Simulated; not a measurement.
# B₂F₂H₄O₂: one molecule under many settings

How do the results and run time of B₂F₂H₄O₂ respond when the settings are drawn wide?

The runs use an electronic-structure code, Gaussian basis; the settings change from run to run.

**1. The molecule**

An earlier PBE0-D4 in a triple-zeta def2 set relaxation fixed the geometry.

10 atoms, charge 0, spin multiplicity 1.

Atoms are counted from 1 here; the program's logs count them from 0.

Bond lengths: F1–B2 1.343 Å, B2–O3 1.550 Å, B2–O6 1.550 Å, B2–H7 1.204 Å, O3–B4 1.550 Å, O3–H8 0.960 Å, B4–F5 1.343 Å, B4–O6 1.550 Å, B4–H9 1.204 Å, O6–H10 0.960 Å. Angles: F1–B2–O3 111.5°, F1–B2–O6 111.5°, F1–B2–H7 117.0°, O3–B2–O6 88.1°, O3–B2–H7 112.6°, O6–B2–H7 112.6°, B2–O3–B4 90.6°, B2–O3–H8 115.6°, B4–O3–H8 115.6°, O3–B4–F5 111.5°, O3–B4–O6 88.1°, O3–B4–H9 112.6°, F5–B4–O6 111.5°, F5–B4–H9 117.0°, O6–B4–H9 112.6°, B2–O6–B4 90.6°, B2–O6–H10 115.6°, B4–O6–H10 115.6°.

**2. RPA/aug-cc-pVTZ**

This run has charge +1, multiplicity 2, atoms shaken by 0.15 Å, finite nuclei.

File in.yaml:

```yaml
crystal:
  periodic: [false, false, false]
  atoms:
    - {symbol: F, position_ang: [-1.638241, 1.727607, 1.104595]}
    - {symbol: B, position_ang: [-0.629594, 0.541255, 0.959097]}
    - {symbol: O, position_ang: [-0.698318, -0.292578, -0.063229]}
    - {symbol: B, position_ang: [0.252021, -0.553807, -1.390254]}
    - {symbol: F, position_ang: [-0.104939, -0.287871, -2.286953]}
    - {symbol: O, position_ang: [0.597862, 0.595141, -0.169904]}
    - {symbol: H, position_ang: [0.004823, -0.022144, 1.966906]}
    - {symbol: H, position_ang: [-1.099719, -1.364844, 0.283166]}
    - {symbol: H, position_ang: [1.181003, -1.047883, -0.816242]}
    - {symbol: H, position_ang: [1.674888, 0.970068, -0.070334]}
basis:
  gaussian: {orbitals: aug-cc-pVTZ, nuclear_model: gaussian}
total_charge: 1
magnetization: {spin_polarized: true, initial_magnetization: 1}
hamiltonian: {xc: {name: r2SCAN}}
correlation: {method: rpa}
```

On the command line:

```sh
> dft run in.yaml --threads 4 --pin off --events-out ev --progress --plain --max-ram 10444MiB
```

Output:

```text
Functional definition: r2SCAN
  name "r2SCAN"
  cite "Furness, Kaplan, Ning, Perdew & Sun, J. Phys. Chem. Lett. 11, 8208 (2020) doi:10.1021/acs.jpclett.0c02405"
  cite "Furness, Kaplan, Ning, Perdew & Sun, J. Phys. Chem. Lett. 11, 9248 (2020) doi:10.1021/acs.jpclett.0c03077"
  parent r2scan
  parameter k0 = 0.174
  parameter k1 = 0.065
  parameter a1 = 4.9479
  exchange = r2scan_x(k0 = k0, k1 = k1, a1 = a1)
  correlation = r2scan_c
2174 factors; integrals over basis functions are off by at most 9.8e-4 eV
mean field evaluation 1: about -10899.0822 eV, gradient 9.3e1 eV
mean field evaluation 2: about -10899.0784 eV, gradient 9.3e1 eV
mean field evaluation 4: about -10914.4409 eV, gradient 5.7e1 eV
mean field evaluation 8: about -10928.4745 eV, gradient 6.6e0 eV
mean field evaluation 16: about -10928.6282 eV, gradient 1.7e-2 eV
mean field evaluation 32: about -10927.4096 eV, gradient 1.4e1 eV
mean field evaluation 64: about -10876.5089 eV, gradient 7.0e1 eV
mean field -10928.62822925 eV, -401.6196797346 hartree, gradient 5.8e-6 eV, S^2 0.754702; 7 other end points of the search recorded, 0 dependent functions left out
6 core orbitals not correlated: weight in the atoms' cores, before any rotation towards them, 1.000 or more for the frozen orbitals, at most 0.000 for the correlated occupied ones
reference -10879.13824891 eV, -399.8009565026 hartree; 18, 17 occupied and 344, 345 virtual orbitals, 2174 factors
Total energy: -10928.69993063 eV, -401.6223147119 hartree
```

Run time: 75 s. Hardware: 4 threads of Arm Neoverse V2, shared host; peak memory 2.4 GiB.

⟨S²⟩ 0.755.

**3. wB97X/def2-TZVPD**

Options: multiplicity 3, a grid of angular degree 23.

File in.yaml:

```yaml
crystal:
  periodic: [false, false, false]
  atoms:
    - {symbol: F, position_ang: [-1.311020, 1.427947, 1.124687]}
    - {symbol: B, position_ang: [-0.392259, 0.471782, 0.912611]}
    - {symbol: O, position_ang: [-0.913260, -0.610435, -0.067045]}
    - {symbol: B, position_ang: [0.311728, -0.388315, -0.990314]}
    - {symbol: F, position_ang: [-0.064092, -0.095491, -2.245848]}
    - {symbol: O, position_ang: [0.626162, 0.893193, -0.177156]}
    - {symbol: H, position_ang: [0.139680, -0.001681, 1.883938]}
    - {symbol: H, position_ang: [-1.001738, -1.493224, 0.299232]}
    - {symbol: H, position_ang: [1.152907, -1.239596, -0.854890]}
    - {symbol: H, position_ang: [1.534992, 0.984521, 0.117785]}
basis:
  gaussian: {orbitals: def2-TZVPD, final_grid: {core_spheres: 8, valence_spheres: 7, degree: 23}}
magnetization: {spin_polarized: true, initial_magnetization: 2}
hamiltonian: {xc: {name: wB97X}}
output: {forces: true}
```

Same command.

Output:

```text
Functional definition: wB97X
  name "wB97X"
  cite "Chai & Head-Gordon, J. Chem. Phys. 128, 084106 (2008) doi:10.1063/1.2834918"
  cite "Becke, J. Chem. Phys. 107, 8554 (1997) doi:10.1063/1.475007"
  parameter omega = 0.3/bohr
  parameter cx = 0.157706
  parameter cx1 = 0.726479
  parameter cx2 = 1.04760
  parameter cx3 = -5.70635
  parameter cx4 = 13.2794
  parameter css1 = -4.33879
  parameter css2 = 18.2308
  parameter css3 = -31.7430
  parameter css4 = 17.2901
  parameter cos1 = 2.37031
  parameter cos2 = -11.3995
  parameter cos3 = 6.58405
  parameter cos4 = -3.78132
  # The coefficients of nought are those of the uniform gas.
  exchange = spin_sum(e_x_unif_sr(omega)*poly(b97_u_x, 1 - cx, cx1, cx2, cx3, cx4)) + cx*exact_x_sr(omega)
      + exact_x_lr(omega)
  correlation = spin_sum(e_c_pw_same_spin*poly(b97_u_same, 1, css1, css2, css3, css4))
      + integral(e_c_pw_opposite_spin*poly(b97_u_opposite, 1, cos1, cos2, cos3, cos4))
1296 factors; their error is unknown
474 factors; integrals over basis functions are off by at most 9.7e-6 eV
mean field evaluation 1: about -10938.4063 eV, gradient 4.4e1 eV
mean field evaluation 2: about -10938.0259 eV, gradient 4.8e1 eV
mean field evaluation 4: about -10944.5853 eV, gradient 9.3e-1 eV
mean field evaluation 8: about -10944.5977 eV, gradient 9.2e-2 eV
mean field evaluation 16: about -10944.6058 eV, gradient 6.6e-3 eV
mean field evaluation 32: about -10944.8295 eV, gradient 3.2e-5 eV
mean field evaluation 64: about -10944.6034 eV, gradient 4.0e-1 eV
mean field evaluation 96: about -10944.8322 eV, gradient 1.6e-1 eV
mean field evaluation 128: about -10944.5746 eV, gradient 1.4e0 eV
mean field -10944.83278251 eV, -402.2151860833 hartree, gradient 2.8e-6 eV, S^2 2.006679; 14 other end points of the search recorded, 0 dependent functions left out
the calculation of the forces begins
reference -10944.83277884 eV, -402.2151859481 hartree; 25, 23 occupied and 245, 247 virtual orbitals, 1296 factors
WARN: the results are in doubt because the forces break the atoms' symmetry
Total energy: -10944.83277884 eV, -402.2151859481 hartree
Atom 0 at    -1.311020     1.427947     1.124687 Å, force     0.597210    -0.771083     0.847673 eV/Å
Atom 1 at    -0.392259     0.471782     0.912611 Å, force    -2.222314     2.200537    -4.685416 eV/Å
Atom 2 at    -0.913260    -0.610435    -0.067045 Å, force    -0.291727    -0.211213     1.307262 eV/Å
Atom 3 at     0.311728    -0.388315    -0.990314 Å, force     0.461625    -0.086494    -0.702365 eV/Å
Atom 4 at    -0.064092    -0.095491    -2.245848 Å, force    -0.140087     0.131854     0.237160 eV/Å
Atom 5 at     0.626162     0.893193    -0.177156 Å, force    -2.683163    -0.513167     0.433252 eV/Å
Atom 6 at     0.139680    -0.001681     1.883938 Å, force     1.155084    -0.600582     1.429010 eV/Å
Atom 7 at    -1.001738    -1.493224     0.299232 Å, force    -0.084041    -0.448501    -0.041345 eV/Å
Atom 8 at     1.152907    -1.239596    -0.854890 Å, force    -0.068220    -0.118572     0.060464 eV/Å
Atom 9 at     1.534992     0.984521     0.117785 Å, force     3.275632     0.417221     1.114306 eV/Å
Dipole moment:    -1.097372    -0.754744     0.130274 e Å
In doubt: the forces break the atoms' symmetry
```

Run time: 2.2 min. Hardware: 4 threads of Arm Neoverse V2, shared host; peak memory 1.6 GiB.

Largest force 5.633 eV/Å, dipole 6.43 D, ⟨S²⟩ 2.007. The log holds a warning on this run.

**4. B3LYP5/aug-cc-pVDZ**

Options: charge +1, multiplicity 2.

Edit in.yaml of step 3 so:

```diff
@@ -14,5 +14,6 @@
 basis:
-  gaussian: {orbitals: def2-TZVPD, final_grid: {core_spheres: 8, valence_spheres: 7, degree: 23}}
-magnetization: {spin_polarized: true, initial_magnetization: 2}
-hamiltonian: {xc: {name: wB97X}}
+  gaussian: {orbitals: aug-cc-pVDZ}
+total_charge: 1
+magnetization: {spin_polarized: true, initial_magnetization: 1}
+hamiltonian: {xc: {name: B3LYP5}}
 output: {forces: true}
```

The command is unchanged.

Output:

```text
Functional definition: B3LYP5
  name "B3LYP5"
  cite "Stephens, Devlin, Chabalowski & Frisch, J. Phys. Chem. 98, 11623 (1994) doi:10.1021/j100096a001"
  cite "Becke, Phys. Rev. A 38, 3098 (1988) doi:10.1103/PhysRevA.38.3098"
  cite "Lee, Yang & Parr, Phys. Rev. B 37, 785 (1988) doi:10.1103/PhysRevB.37.785"
  cite "Vosko, Wilk & Nusair, Can. J. Phys. 58, 1200 (1980) doi:10.1139/p80-159"
  parameter a0 = 0.2
  parameter ax = 0.72
  parameter ac = 0.81
  exchange = (1 - a0 - ax)*slater_x + ax*b88_x + a0*exact_x
  correlation = (1 - ac)*vwn5_c + ac*lyp_c
1364 factors; their error is unknown
mean field evaluation 1: about -10920.1088 eV, gradient 7.0e1 eV
mean field evaluation 2: about -10889.5529 eV, gradient 1.2e2 eV
mean field evaluation 4: about -10935.9904 eV, gradient 9.0e0 eV
mean field evaluation 8: about -10936.2679 eV, gradient 1.4e-1 eV
mean field evaluation 16: about -10936.2870 eV, gradient 7.5e-4 eV
mean field evaluation 32: about -10936.2382 eV, gradient 2.7e0 eV
mean field -10936.28697141 eV, -401.9011333177 hartree, gradient 3.0e-5 eV, S^2 0.754309; 6 other end points of the search recorded, 0 dependent functions left out
the calculation of the forces begins
reference -10936.28725518 eV, -401.9011437462 hartree; 24, 23 occupied and 150, 151 virtual orbitals, 1364 factors
Total energy: -10936.28725518 eV, -401.9011437462 hartree
Atom 0 at    -1.311020     1.427947     1.124687 Å, force     0.328630    -0.317623     0.257249 eV/Å
Atom 1 at    -0.392259     0.471782     0.912611 Å, force    -1.111971     1.023377    -1.571249 eV/Å
Atom 2 at    -0.913260    -0.610435    -0.067045 Å, force     0.299706    -0.249680     0.223728 eV/Å
Atom 3 at     0.311728    -0.388315    -0.990314 Å, force    -1.496675     1.493391    -0.531365 eV/Å
Atom 4 at    -0.064092    -0.095491    -2.245848 Å, force     0.324278    -0.312305     0.269014 eV/Å
Atom 5 at     0.626162     0.893193    -0.177156 Å, force     0.259039    -0.289371     0.226624 eV/Å
Atom 6 at     0.139680    -0.001681     1.883938 Å, force     0.374653    -0.319924     0.869251 eV/Å
Atom 7 at    -1.001738    -1.493224     0.299232 Å, force    -0.357090    -0.663659     0.167860 eV/Å
Atom 8 at     1.152907    -1.239596    -0.854890 Å, force     0.697968    -0.714936    -0.004693 eV/Å
Atom 9 at     1.534992     0.984521     0.117785 Å, force     0.681461     0.350730     0.093581 eV/Å
Dipole moment:     0.730412    -0.704688     0.588725 e Å
```

Wall time 12 s (4 threads of Arm Neoverse V2, shared host); peak memory 0.55 GiB.

Largest force 2.180 eV/Å, ⟨S²⟩ 0.754.

**5. RPBE/cc-pVTZ**

Options: density fitting with cc-pVTZ-jkfit, finite nuclei, high accuracy.

Edit in.yaml of step 4 so:

```diff
@@ -14,6 +14,5 @@
 basis:
-  gaussian: {orbitals: aug-cc-pVDZ}
-total_charge: 1
-magnetization: {spin_polarized: true, initial_magnetization: 1}
-hamiltonian: {xc: {name: B3LYP5}}
+  gaussian: {orbitals: cc-pVTZ, fitting: {mean_field: cc-pVTZ-jkfit}, nuclear_model: gaussian}
+hamiltonian: {xc: {name: RPBE}}
+accuracy: high
 output: {forces: true}
```

Launched as before.

Output:

```text
Functional definition: RPBE
  name "RPBE"
  cite "Hammer, Hansen & Nørskov, Phys. Rev. B 59, 7413 (1999) doi:10.1103/PhysRevB.59.7413"
  cite "Perdew, Burke & Ernzerhof, Phys. Rev. Lett. 77, 3865 (1996) doi:10.1103/PhysRevLett.77.3865"
  parameter kappa = 0.804
  parameter beta = 0.06672455060314922
  exchange = rpbe_x(kappa = kappa, mu = beta*pi^2/3)
  correlation = pbe_c(beta = beta)
594 factors; integrals over basis functions are off by at most 8.2e-1 eV
mean field evaluation 1: about -10946.3896 eV, gradient 7.3e1 eV
mean field evaluation 2: about -10929.1594 eV, gradient 1.3e2 eV
mean field evaluation 4: about -10954.3369 eV, gradient 4.6e0 eV
mean field evaluation 8: about -10954.3634 eV, gradient 1.0e-1 eV
mean field evaluation 16: about -10954.3635 eV, gradient 4.5e-6 eV
mean field -10954.36345742 eV, -402.5654319260 hartree, gradient 3.6e-8 eV, S^2 0.000000; 0 other end points of the search recorded, 0 dependent functions left out
the calculation of the forces begins
reference -10954.36346159 eV, -402.5654320790 hartree; 24, 24 occupied and 212, 212 virtual orbitals, 594 factors
Total energy: -10954.36346159 eV, -402.5654320790 hartree
Atom 0 at    -1.311020     1.427947     1.124687 Å, force    -0.573015     0.599886     0.180830 eV/Å
Atom 1 at    -0.392259     0.471782     0.912611 Å, force     0.256492    -0.227840     0.474200 eV/Å
Atom 2 at    -0.913260    -0.610435    -0.067045 Å, force    -0.641343    -0.125241    -0.180657 eV/Å
Atom 3 at     0.311728    -0.388315    -0.990314 Å, force     0.408940    -0.414094     0.062121 eV/Å
Atom 4 at    -0.064092    -0.095491    -2.245848 Å, force    -0.206718     0.152361    -0.809298 eV/Å
Atom 5 at     0.626162     0.893193    -0.177156 Å, force     0.125039     0.623356    -0.235491 eV/Å
Atom 6 at     0.139680    -0.001681     1.883938 Å, force     0.090254    -0.080347     0.164954 eV/Å
Atom 7 at    -1.001738    -1.493224     0.299232 Å, force    -0.016052    -0.401592     0.175576 eV/Å
Atom 8 at     1.152907    -1.239596    -0.854890 Å, force     0.142801    -0.144547     0.022914 eV/Å
Atom 9 at     1.534992     0.984521     0.117785 Å, force     0.413601     0.018058     0.144849 eV/Å
Dipole moment:     0.395196    -0.381281     0.318537 e Å
```

It took 4.1 s on 4 threads of Arm Neoverse V2, shared host.

Largest force 0.849 eV/Å, dipole 3.05 D.

**6. wB97/aug-pcseg-2**

Options: relativity set to scalar.

Edit in.yaml of step 5 so:

```diff
@@ -14,5 +14,4 @@
 basis:
-  gaussian: {orbitals: cc-pVTZ, fitting: {mean_field: cc-pVTZ-jkfit}, nuclear_model: gaussian}
-hamiltonian: {xc: {name: RPBE}}
-accuracy: high
+  gaussian: {orbitals: aug-pcseg-2}
+hamiltonian: {xc: {name: wB97}, pseudopotentials: {relativity: scalar}}
 output: {forces: true}
```

Launched as before.

Output:

```text
Functional definition: wB97
  name "wB97"
  cite "Chai & Head-Gordon, J. Chem. Phys. 128, 084106 (2008) doi:10.1063/1.2834918"
  cite "Becke, J. Chem. Phys. 107, 8554 (1997) doi:10.1063/1.475007"
  parameter omega = 0.4/bohr
  parameter cx1 = 1.13116
  parameter cx2 = -2.74915
  parameter cx3 = 12.0900
  parameter cx4 = -5.71642
  parameter css1 = -2.55352
  parameter css2 = 11.8926
  parameter css3 = -26.9452
  parameter css4 = 17.0927
  parameter cos1 = 3.99051
  parameter cos2 = -17.0066
  parameter cos3 = 1.07292
  parameter cos4 = 8.88211
  # The coefficients of nought are those of the uniform gas.
  exchange = spin_sum(e_x_unif_sr(omega)*poly(b97_u_x, 1, cx1, cx2, cx3, cx4)) + exact_x_lr(omega)
  correlation = spin_sum(e_c_pw_same_spin*poly(b97_u_same, 1, css1, css2, css3, css4))
      + integral(e_c_pw_opposite_spin*poly(b97_u_opposite, 1, cos1, cos2, cos3, cos4))
1424 factors; their error is unknown
813 factors; integrals over basis functions are off by at most 3.1e-5 eV
mean field evaluation 1: about -10954.9603 eV, gradient 6.6e1 eV
mean field evaluation 2: about -10955.9881 eV, gradient 6.6e1 eV
mean field evaluation 4: about -10961.9158 eV, gradient 7.3e-1 eV
mean field evaluation 8: about -10961.9141 eV, gradient 2.7e-2 eV
mean field evaluation 16: about -10961.8528 eV, gradient 2.8e-5 eV
mean field -10961.85283363 eV, -402.8406614251 hartree, gradient 3.4e-5 eV, S^2 0.000000; 0 other end points of the search recorded, 0 dependent functions left out
the calculation of the forces begins
reference -10961.85281529 eV, -402.8406607513 hartree; 24, 24 occupied and 344, 344 virtual orbitals, 1424 factors
Total energy: -10961.85281529 eV, -402.8406607513 hartree
Relativity: scalar
Atom 0 at    -1.311020     1.427947     1.124687 Å, force    -0.341500     0.355926     0.086159 eV/Å
Atom 1 at    -0.392259     0.471782     0.912611 Å, force     0.176982    -0.157946     0.317007 eV/Å
Atom 2 at    -0.913260    -0.610435    -0.067045 Å, force    -0.266190    -0.355221     0.062078 eV/Å
Atom 3 at     0.311728    -0.388315    -0.990314 Å, force     0.276365    -0.279367     0.048369 eV/Å
Atom 4 at    -0.064092    -0.095491    -2.245848 Å, force    -0.135516     0.104264    -0.470630 eV/Å
Atom 5 at     0.626162     0.893193    -0.177156 Å, force     0.364256     0.260603     0.016967 eV/Å
Atom 6 at     0.139680    -0.001681     1.883938 Å, force     0.016640    -0.016186     0.011960 eV/Å
Atom 7 at    -1.001738    -1.493224     0.299232 Å, force    -0.027877     0.076505    -0.044892 eV/Å
Atom 8 at     1.152907    -1.239596    -0.854890 Å, force     0.015806    -0.015167     0.014214 eV/Å
Atom 9 at     1.534992     0.984521     0.117785 Å, force    -0.078967     0.026591    -0.041232 eV/Å
Dipole moment:     0.458092    -0.441962     0.369232 e Å
```

It took 16 s on 4 threads of Arm Neoverse V2, shared host; peak memory 1.3 GiB.

Largest force 0.501 eV/Å, dipole 3.53 D.

**7. BHLYP/6-31G**

Options: a point charge of -1.00 e beside it, D4 dispersion, the search for lower states set to light.

Edit in.yaml of step 6 so:

```diff
@@ -14,4 +14,4 @@
 basis:
-  gaussian: {orbitals: aug-pcseg-2}
-hamiltonian: {xc: {name: wB97}, pseudopotentials: {relativity: scalar}}
-output: {forces: true}
+  gaussian: {orbitals: 6-31G, point_charges: [{charge: -1.00, position_ang: [5.694, -0.788, 0.268]}]}
+hamiltonian: {xc: {name: BHLYP}, dispersion: d4}
+scf: {lower_state_search: light}
```

Same command.

Output:

```text
Functional definition: BHLYP
  name "BHLYP"
  cite "Becke, J. Chem. Phys. 98, 1372 (1993) doi:10.1063/1.464304"
  cite "Becke, Phys. Rev. A 38, 3098 (1988) doi:10.1103/PhysRevA.38.3098"
  cite "Lee, Yang & Parr, Phys. Rev. B 37, 785 (1988) doi:10.1103/PhysRevB.37.785"
  parameter a = 0.5
  exchange = (1 - a)*b88_x + a*exact_x
  correlation = lyp_c
680 factors; integrals over basis functions are off by at most 2.0e-4 eV
mean field evaluation 1: about -10939.1770 eV, gradient 5.1e1 eV
mean field evaluation 2: about -10939.4951 eV, gradient 5.2e1 eV
mean field evaluation 4: about -10943.6723 eV, gradient 1.6e-1 eV
mean field evaluation 8: about -10943.6611 eV, gradient 1.0e-2 eV
mean field -10943.66109171 eV, -402.1721272403 hartree, gradient 2.2e-5 eV, S^2 0.000000; 0 other end points of the search recorded, 0 dependent functions left out
reference -10943.66121837 eV, -402.1721318953 hartree; 24, 24 occupied and 38, 38 virtual orbitals, 680 factors
Total energy: -10943.84824576 eV, -402.1790050249 hartree
```

Run time: 0.55 s. Hardware: 4 threads of Arm Neoverse V2, shared host.

**8. revPBE/def2-TZVPP**

Set apart from the defaults: a point charge of 2.00 e beside it, D3(BJ) dispersion, relativity set to scalar.

Edit in.yaml of step 7 so:

```diff
@@ -14,4 +14,4 @@
 basis:
-  gaussian: {orbitals: 6-31G, point_charges: [{charge: -1.00, position_ang: [5.694, -0.788, 0.268]}]}
-hamiltonian: {xc: {name: BHLYP}, dispersion: d4}
-scf: {lower_state_search: light}
+  gaussian: {orbitals: def2-TZVPP, point_charges: [{charge: 2.00, position_ang: [4.633, 0.893, 0.834]}]}
+hamiltonian: {xc: {name: revPBE}, dispersion: d3bj, pseudopotentials: {relativity: scalar}}
+output: {forces: true}
```

The command is unchanged.

Output:

```text
Functional definition: revPBE
  name "revPBE"
  cite "Zhang & Yang, Phys. Rev. Lett. 80, 890 (1998) doi:10.1103/PhysRevLett.80.890"
  cite "Perdew, Burke & Ernzerhof, Phys. Rev. Lett. 77, 3865 (1996) doi:10.1103/PhysRevLett.77.3865"
  parameter kappa = 1.245
  parameter beta = 0.06672455060314922
  exchange = pbe_x(kappa = kappa, mu = beta*pi^2/3)
  correlation = pbe_c(beta = beta)
1188 factors; their error is unknown
mean field evaluation 1: about -10950.9560 eV, gradient 7.3e1 eV
mean field evaluation 2: about -10927.8991 eV, gradient 1.4e2 eV
mean field evaluation 4: about -10959.0941 eV, gradient 5.8e0 eV
mean field evaluation 8: about -10959.1369 eV, gradient 1.9e-1 eV
mean field evaluation 16: about -10959.1256 eV, gradient 3.5e-4 eV
mean field -10959.12556065 eV, -402.7404359919 hartree, gradient 4.1e-5 eV, S^2 0.000000; 0 other end points of the search recorded, 0 dependent functions left out
the calculation of the forces begins
reference -10959.12561606 eV, -402.7404380280 hartree; 24, 24 occupied and 218, 218 virtual orbitals, 1188 factors
Total energy: -10959.56766133 eV, -402.7566828922 hartree
Relativity: scalar
Atom 0 at    -1.311020     1.427947     1.124687 Å, force     0.041097     0.237658     0.066513 eV/Å
Atom 1 at    -0.392259     0.471782     0.912611 Å, force    -1.056092    -0.254290     0.832282 eV/Å
Atom 2 at    -0.913260    -0.610435    -0.067045 Å, force     0.120305     0.268666    -0.190901 eV/Å
Atom 3 at     0.311728    -0.388315    -0.990314 Å, force    -0.624747    -0.825446    -0.631783 eV/Å
Atom 4 at    -0.064092    -0.095491    -2.245848 Å, force     0.169725     0.105428    -0.233737 eV/Å
Atom 5 at     0.626162     0.893193    -0.177156 Å, force     0.748428     1.273675    -0.439973 eV/Å
Atom 6 at     0.139680    -0.001681     1.883938 Å, force     0.325825    -0.052327     0.199027 eV/Å
Atom 7 at    -1.001738    -1.493224     0.299232 Å, force    -0.215183    -0.542667     0.184419 eV/Å
Atom 8 at     1.152907    -1.239596    -0.854890 Å, force     0.443720    -0.134736     0.104130 eV/Å
Atom 9 at     1.534992     0.984521     0.117785 Å, force    -0.133344    -0.024859     0.094264 eV/Å
Dipole moment:    -0.086902    -0.488939     0.235797 e Å
```

Wall time 2.5 s (4 threads of Arm Neoverse V2, shared host).

Largest force 1.541 eV/Å, dipole 2.64 D.

[end of part 1 of 2]
